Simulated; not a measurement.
# ZnSi (triplet): PBE, r2SCAN, PBE0, B3LYP, wB97M-V, B2PLYP over vertical spin and charge gaps, def2-SVP

Aim: run ZnSi (triplet) with these functionals over vertical spin and charge gaps, and hold them against the top wave-function level at the same points.

The runs use an electronic-structure code, Gaussian basis; def2-SVP, all electrons in the functionals, frozen cores in the correlation of double hybrids and RPA.

The runs, in order: PBE, r2SCAN, PBE0, B3LYP, wB97M-V, B2PLYP, at charge 0, triplet; charge 0, singlet; charge 0, quintet; charge 1, doublet; charge 1, quartet.

23 further runs of the same task are left out: 1 for a mislabelled method, 7 that didn't finish, 15 set aside as unsound or not needed.

### 1 The system

The geometry is a PBE0/def2-TZVP stationary point (not a proven minimum).

2 atoms, charge 0, spin multiplicity 3.

Atoms are counted from 1 here; the program's logs count them from 0.

Bond lengths: Zn1–Si2 2.393 Å.

No dispersion term is added; wB97M-V holds VV10 nonlocal correlation. B3LYP takes the VWN-RPA correlation.

The geometry shown and the zero of energy belong to the point charge 0, triplet. The yardstick, UCCSDT(Q), and other wave-function levels (R restricted, U unrestricted, valence and pair active spaces) come from earlier runs.

### 2 PBE, charge 0, triplet

Contents of in.yaml:

```yaml
crystal:
  periodic: [false, false, false]
  atoms:
    - {symbol: Zn, position_ang: [0.000000, 0.000000, 0.000000]}
    - {symbol: Si, position_ang: [0.000000, 0.000000, 2.393200]}
basis:
  gaussian: {orbitals: def2-SVP}
magnetization: {spin_polarized: true, initial_magnetization: 2}
hamiltonian: {xc: {name: PBE}}
output: {orbitals: {seedname: orbitals}}
```

Started as:

```console
> dft run in.yaml --threads 1 --pin off --events-out ev --progress --plain --max-ram 2393MiB
```

The log of the run, shortened:

```text
Functional definition: PBE
  name "PBE"
  cite "Perdew, Burke & Ernzerhof, Phys. Rev. Lett. 77, 3865 (1996) doi:10.1103/PhysRevLett.77.3865"
  parent pbe
[...]
554 factors; their error is unknown
[...]
mean field -56273.66870746 eV, -2068.0191813364 hartree, gradient 4.6e-6 eV, S^2 2.013709; 4 other end points of the search recorded, 0 dependent functions left out
reference -56273.66874094 eV, -2068.0191825669 hartree; 23, 21 occupied and 26, 28 virtual orbitals, 554 factors
Total energy: -56273.66874094 eV, -2068.0191825669 hartree
```

Wall time 1.4 s (1 thread of Intel Xeon 6975P-C, shared host).

From the report: ⟨S²⟩ of the determinant 2.014 (pure triplet: 2.00).

### 3 PBE, charge 0, singlet

in.yaml, as its differences from that of step 2:

```diff
@@ -7,3 +7,3 @@
   gaussian: {orbitals: def2-SVP}
-magnetization: {spin_polarized: true, initial_magnetization: 2}
+magnetization: {spin_polarized: true, initial_magnetization: 0}
 hamiltonian: {xc: {name: PBE}}
```

The command is unchanged.

The log of the run, shortened:

```text
Functional definition: PBE
  name "PBE"
  cite "Perdew, Burke & Ernzerhof, Phys. Rev. Lett. 77, 3865 (1996) doi:10.1103/PhysRevLett.77.3865"
  parent pbe
[...]
554 factors; their error is unknown
[...]
mean field -56273.39597557 eV, -2068.0091586243 hartree, gradient 1.1e-5 eV, S^2 1.006559; 13 other end points of the search recorded, 0 dependent functions left out
reference -56273.39600842 eV, -2068.0091598316 hartree; 22, 22 occupied and 27, 27 virtual orbitals, 554 factors
Total energy: -56273.39600842 eV, -2068.0091598316 hartree
```

Run time: 6.5 s. Hardware: 1 thread of Intel Xeon 6975P-C, shared host.

From the report: ⟨S²⟩ of the determinant 1.007 (pure singlet: 0.00). The determinant is far from a pure spin state, so its energy mixes those of several spin states (harmless only where they are near-degenerate, as at dissociation).

From charge 0, triplet: +6.3 kcal/mol.

### 4 PBE, charge 0, quintet

in.yaml, as its differences from that of step 3:

```diff
@@ -7,3 +7,3 @@
   gaussian: {orbitals: def2-SVP}
-magnetization: {spin_polarized: true, initial_magnetization: 0}
+magnetization: {spin_polarized: true, initial_magnetization: 4}
 hamiltonian: {xc: {name: PBE}}
```

Launched as before.

The log of the run, shortened:

```text
Functional definition: PBE
  name "PBE"
  cite "Perdew, Burke & Ernzerhof, Phys. Rev. Lett. 77, 3865 (1996) doi:10.1103/PhysRevLett.77.3865"
  parent pbe
[...]
554 factors; their error is unknown
[...]
mean field -56271.67097117 eV, -2067.9457658820 hartree, gradient 1.6e-6 eV, S^2 6.000958; 0 other end points of the search recorded, 0 dependent functions left out
reference -56271.67100887 eV, -2067.9457672674 hartree; 24, 20 occupied and 25, 29 virtual orbitals, 554 factors
Total energy: -56271.67100887 eV, -2067.9457672674 hartree
```

Wall time 0.69 s (1 thread of Intel Xeon 6975P-C, shared host).

From the report: ⟨S²⟩ of the determinant 6.001 (pure quintet: 6.00).

From charge 0, triplet: +46.1 kcal/mol.

### 5 PBE, charge 1, doublet

in.yaml, as its differences from that of step 4:

```diff
@@ -7,3 +7,4 @@
   gaussian: {orbitals: def2-SVP}
-magnetization: {spin_polarized: true, initial_magnetization: 4}
+total_charge: 1
+magnetization: {spin_polarized: true, initial_magnetization: 1}
 hamiltonian: {xc: {name: PBE}}
```

Same command.

The log of the run, shortened:

```text
Functional definition: PBE
  name "PBE"
  cite "Perdew, Burke & Ernzerhof, Phys. Rev. Lett. 77, 3865 (1996) doi:10.1103/PhysRevLett.77.3865"
  parent pbe
[...]
554 factors; their error is unknown
[...]
mean field -56266.44521497 eV, -2067.7537228837 hartree, gradient 2.2e-5 eV, S^2 0.755152; 9 other end points of the search recorded, 0 dependent functions left out
reference -56266.44524888 eV, -2067.7537241300 hartree; 22, 21 occupied and 27, 28 virtual orbitals, 554 factors
Total energy: -56266.44524888 eV, -2067.7537241300 hartree
```

Wall time 2.8 s (1 thread of Intel Xeon 6975P-C, shared host).

From the report: ⟨S²⟩ of the determinant 0.755 (pure doublet: 0.75).

From charge 0, triplet: +166.6 kcal/mol.

### 6 PBE, charge 1, quartet

in.yaml, as its differences from that of step 5:

```diff
@@ -8,3 +8,3 @@
 total_charge: 1
-magnetization: {spin_polarized: true, initial_magnetization: 1}
+magnetization: {spin_polarized: true, initial_magnetization: 3}
 hamiltonian: {xc: {name: PBE}}
```

Same command.

The log of the run, shortened:

```text
Functional definition: PBE
  name "PBE"
  cite "Perdew, Burke & Ernzerhof, Phys. Rev. Lett. 77, 3865 (1996) doi:10.1103/PhysRevLett.77.3865"
  parent pbe
[...]
554 factors; their error is unknown
[...]
mean field -56264.70102169 eV, -2067.6896249630 hartree, gradient 1.9e-5 eV, S^2 3.753078; 4 other end points of the search recorded, 0 dependent functions left out
reference -56264.70105613 eV, -2067.6896262286 hartree; 23, 20 occupied and 26, 29 virtual orbitals, 554 factors
Total energy: -56264.70105613 eV, -2067.6896262286 hartree
```

It took 1.7 s on 1 thread of Intel Xeon 6975P-C, shared host.

From the report: ⟨S²⟩ of the determinant 3.753 (pure quartet: 3.75).

From charge 0, triplet: +206.8 kcal/mol.

### 7 r2SCAN, charge 0, triplet

Contents of in.yaml:

```yaml
crystal:
  periodic: [false, false, false]
  atoms:
    - {symbol: Zn, position_ang: [0.000000, 0.000000, 0.000000]}
    - {symbol: Si, position_ang: [0.000000, 0.000000, 2.393200]}
basis:
  gaussian: {orbitals: def2-SVP}
magnetization: {spin_polarized: true, initial_magnetization: 2}
hamiltonian: {xc: {name: r2SCAN}}
```

Same command.

The log of the run, shortened:

```text
Functional definition: r2SCAN
  name "r2SCAN"
  cite "Furness, Kaplan, Ning, Perdew & Sun, J. Phys. Chem. Lett. 11, 8208 (2020) doi:10.1021/acs.jpclett.0c02405"
  cite "Furness, Kaplan, Ning, Perdew & Sun, J. Phys. Chem. Lett. 11, 9248 (2020) doi:10.1021/acs.jpclett.0c03077"
  parent r2scan
[...]
554 factors; their error is unknown
[...]
mean field -56283.82759975 eV, -2068.3925137423 hartree, gradient 1.7e-5 eV, S^2 2.026691; 6 other end points of the search recorded, 0 dependent functions left out
reference -56283.82761528 eV, -2068.3925143131 hartree; 23, 21 occupied and 26, 28 virtual orbitals, 554 factors
Total energy: -56283.82761528 eV, -2068.3925143131 hartree
```

It took 4.3 s on 1 thread of Intel Xeon 6975P-C, shared host.

From the report: ⟨S²⟩ of the determinant 2.027 (pure triplet: 2.00).

### 8 r2SCAN, charge 0, singlet

in.yaml, as its differences from that of step 7:

```diff
@@ -7,3 +7,3 @@
   gaussian: {orbitals: def2-SVP}
-magnetization: {spin_polarized: true, initial_magnetization: 2}
+magnetization: {spin_polarized: true, initial_magnetization: 0}
 hamiltonian: {xc: {name: r2SCAN}}
```

The command is unchanged.

The log of the run, shortened:

```text
Functional definition: r2SCAN
  name "r2SCAN"
  cite "Furness, Kaplan, Ning, Perdew & Sun, J. Phys. Chem. Lett. 11, 8208 (2020) doi:10.1021/acs.jpclett.0c02405"
  cite "Furness, Kaplan, Ning, Perdew & Sun, J. Phys. Chem. Lett. 11, 9248 (2020) doi:10.1021/acs.jpclett.0c03077"
  parent r2scan
[...]
554 factors; their error is unknown
[...]
mean field -56283.56938766 eV, -2068.3830246228 hartree, gradient 1.3e-5 eV, S^2 1.012516; 10 other end points of the search recorded, 0 dependent functions left out
reference -56283.56940267 eV, -2068.3830251746 hartree; 22, 22 occupied and 27, 27 virtual orbitals, 554 factors
Total energy: -56283.56940267 eV, -2068.3830251746 hartree
```

It took 14 s on 1 thread of Intel Xeon 6975P-C, shared host.

From the report: ⟨S²⟩ of the determinant 1.013 (pure singlet: 0.00). The determinant is far from a pure spin state, so its energy mixes those of several spin states (harmless only where they are near-degenerate, as at dissociation).

From charge 0, triplet: +6.0 kcal/mol.

### 9 r2SCAN, charge 0, quintet

in.yaml, as its differences from that of step 8:

```diff
@@ -7,3 +7,4 @@
   gaussian: {orbitals: def2-SVP}
-magnetization: {spin_polarized: true, initial_magnetization: 0}
+magnetization: {spin_polarized: true, initial_magnetization: 4}
 hamiltonian: {xc: {name: r2SCAN}}
+output: {forces: true}
```

The command is unchanged.

The log of the run, shortened:

```text
Functional definition: r2SCAN
  name "r2SCAN"
  cite "Furness, Kaplan, Ning, Perdew & Sun, J. Phys. Chem. Lett. 11, 8208 (2020) doi:10.1021/acs.jpclett.0c02405"
  cite "Furness, Kaplan, Ning, Perdew & Sun, J. Phys. Chem. Lett. 11, 9248 (2020) doi:10.1021/acs.jpclett.0c03077"
  parent r2scan
[...]
554 factors; their error is unknown
[...]
mean field -56282.21906913 eV, -2068.3334013323 hartree, gradient 8.0e-5 eV, S^2 6.002170; 0 other end points of the search recorded, 0 dependent functions left out
[...]
reference -56282.21908551 eV, -2068.3334019344 hartree; 24, 20 occupied and 25, 29 virtual orbitals, 554 factors
Total energy: -56282.21908551 eV, -2068.3334019344 hartree
Atom 0 at     0.000000     0.000000     0.000000 Å, force     0.000000     0.000000     0.426476 eV/Å
Atom 1 at     0.000000     0.000000     2.393200 Å, force    -0.000000     0.000000    -0.426476 eV/Å
Dipole moment:     0.000000    -0.000000    -0.452185 e Å
```

It took 2.2 s on 1 thread of Intel Xeon 6975P-C, shared host.

From the report: ⟨S²⟩ of the determinant 6.002 (pure quintet: 6.00).

From charge 0, triplet: +37.1 kcal/mol.

### 10 r2SCAN, charge 1, doublet

in.yaml, as its differences from that of step 9:

```diff
@@ -7,4 +7,4 @@
   gaussian: {orbitals: def2-SVP}
-magnetization: {spin_polarized: true, initial_magnetization: 4}
+total_charge: 1
+magnetization: {spin_polarized: true, initial_magnetization: 1}
 hamiltonian: {xc: {name: r2SCAN}}
-output: {forces: true}
```

The command is unchanged.

The log of the run, shortened:

```text
Functional definition: r2SCAN
  name "r2SCAN"
  cite "Furness, Kaplan, Ning, Perdew & Sun, J. Phys. Chem. Lett. 11, 8208 (2020) doi:10.1021/acs.jpclett.0c02405"
  cite "Furness, Kaplan, Ning, Perdew & Sun, J. Phys. Chem. Lett. 11, 9248 (2020) doi:10.1021/acs.jpclett.0c03077"
  parent r2scan
[...]
554 factors; their error is unknown
[...]
mean field -56276.47098333 eV, -2068.1221630753 hartree, gradient 1.2e-5 eV, S^2 0.759654; 7 other end points of the search recorded, 0 dependent functions left out
reference -56276.47099551 eV, -2068.1221635227 hartree; 22, 21 occupied and 27, 28 virtual orbitals, 554 factors
Total energy: -56276.47099551 eV, -2068.1221635227 hartree
```

It took 6.5 s on 1 thread of Intel Xeon 6975P-C, shared host.

From the report: ⟨S²⟩ of the determinant 0.760 (pure doublet: 0.75).

From charge 0, triplet: +169.6 kcal/mol.

### 11 r2SCAN, charge 1, quartet

in.yaml, as its differences from that of step 10:

```diff
@@ -8,3 +8,3 @@
 total_charge: 1
-magnetization: {spin_polarized: true, initial_magnetization: 1}
+magnetization: {spin_polarized: true, initial_magnetization: 3}
 hamiltonian: {xc: {name: r2SCAN}}
```

Launched as before.

The log of the run, shortened:

```text
Functional definition: r2SCAN
  name "r2SCAN"
  cite "Furness, Kaplan, Ning, Perdew & Sun, J. Phys. Chem. Lett. 11, 8208 (2020) doi:10.1021/acs.jpclett.0c02405"
  cite "Furness, Kaplan, Ning, Perdew & Sun, J. Phys. Chem. Lett. 11, 9248 (2020) doi:10.1021/acs.jpclett.0c03077"
  parent r2scan
[...]
554 factors; their error is unknown
[...]
mean field -56275.06639308 eV, -2068.0705453358 hartree, gradient 5.6e-6 eV, S^2 3.759969; 4 other end points of the search recorded, 0 dependent functions left out
reference -56275.06640514 eV, -2068.0705457788 hartree; 23, 20 occupied and 26, 29 virtual orbitals, 554 factors
Total energy: -56275.06640514 eV, -2068.0705457788 hartree
```

Run time: 4 s. Hardware: 1 thread of Intel Xeon 6975P-C, shared host.

From the report: ⟨S²⟩ of the determinant 3.760 (pure quartet: 3.75).

From charge 0, triplet: +202.0 kcal/mol.

### 12 PBE0, charge 0, triplet

Contents of in.yaml:

```yaml
crystal:
  periodic: [false, false, false]
  atoms:
    - {symbol: Zn, position_ang: [0.000000, 0.000000, 0.000000]}
    - {symbol: Si, position_ang: [0.000000, 0.000000, 2.393200]}
basis:
  gaussian: {orbitals: def2-SVP}
magnetization: {spin_polarized: true, initial_magnetization: 2}
hamiltonian: {xc: {name: PBE0}}
output: {orbitals: {seedname: orbitals}}
```

Launched as before.

The log of the run, shortened:

```text
Functional definition: PBE0
  name "PBE0"
  cite "Adamo & Barone, J. Chem. Phys. 110, 6158 (1999) doi:10.1063/1.478522"
  cite "Perdew, Burke & Ernzerhof, Phys. Rev. Lett. 77, 3865 (1996) doi:10.1103/PhysRevLett.77.3865"
  parent pbe
[...]
462 factors; integrals over basis functions are off by at most 9.2e-4 eV
[...]
mean field -56275.00570047 eV, -2068.0683149234 hartree, gradient 4.6e-5 eV, S^2 2.026030; 3 other end points of the search recorded, 0 dependent functions left out
reference -56275.00572571 eV, -2068.0683158510 hartree; 23, 21 occupied and 26, 28 virtual orbitals, 462 factors
Total energy: -56275.00572571 eV, -2068.0683158510 hartree
```

Wall time 1.4 s (1 thread of Intel Xeon 6975P-C, shared host).

From the report: ⟨S²⟩ of the determinant 2.026 (pure triplet: 2.00).

### 13 PBE0, charge 0, singlet

in.yaml, as its differences from that of step 12:

```diff
@@ -7,3 +7,3 @@
   gaussian: {orbitals: def2-SVP}
-magnetization: {spin_polarized: true, initial_magnetization: 2}
+magnetization: {spin_polarized: true, initial_magnetization: 0}
 hamiltonian: {xc: {name: PBE0}}
```

Same command.

The log of the run, shortened:

```text
Functional definition: PBE0
  name "PBE0"
  cite "Adamo & Barone, J. Chem. Phys. 110, 6158 (1999) doi:10.1063/1.478522"
  cite "Perdew, Burke & Ernzerhof, Phys. Rev. Lett. 77, 3865 (1996) doi:10.1103/PhysRevLett.77.3865"
  parent pbe
[...]
462 factors; integrals over basis functions are off by at most 9.2e-4 eV
[...]
mean field -56274.71839077 eV, -2068.0577564866 hartree, gradient 2.4e-5 eV, S^2 1.008525; 9 other end points of the search recorded, 0 dependent functions left out
reference -56274.71841539 eV, -2068.0577573916 hartree; 22, 22 occupied and 27, 27 virtual orbitals, 462 factors
Total energy: -56274.71841539 eV, -2068.0577573916 hartree
```

Wall time 6.5 s (1 thread of Intel Xeon 6975P-C, shared host).

From the report: ⟨S²⟩ of the determinant 1.009 (pure singlet: 0.00). The determinant is far from a pure spin state, so its energy mixes those of several spin states (harmless only where they are near-degenerate, as at dissociation).

From charge 0, triplet: +6.6 kcal/mol.

(Part 1 of 3 ends here.)
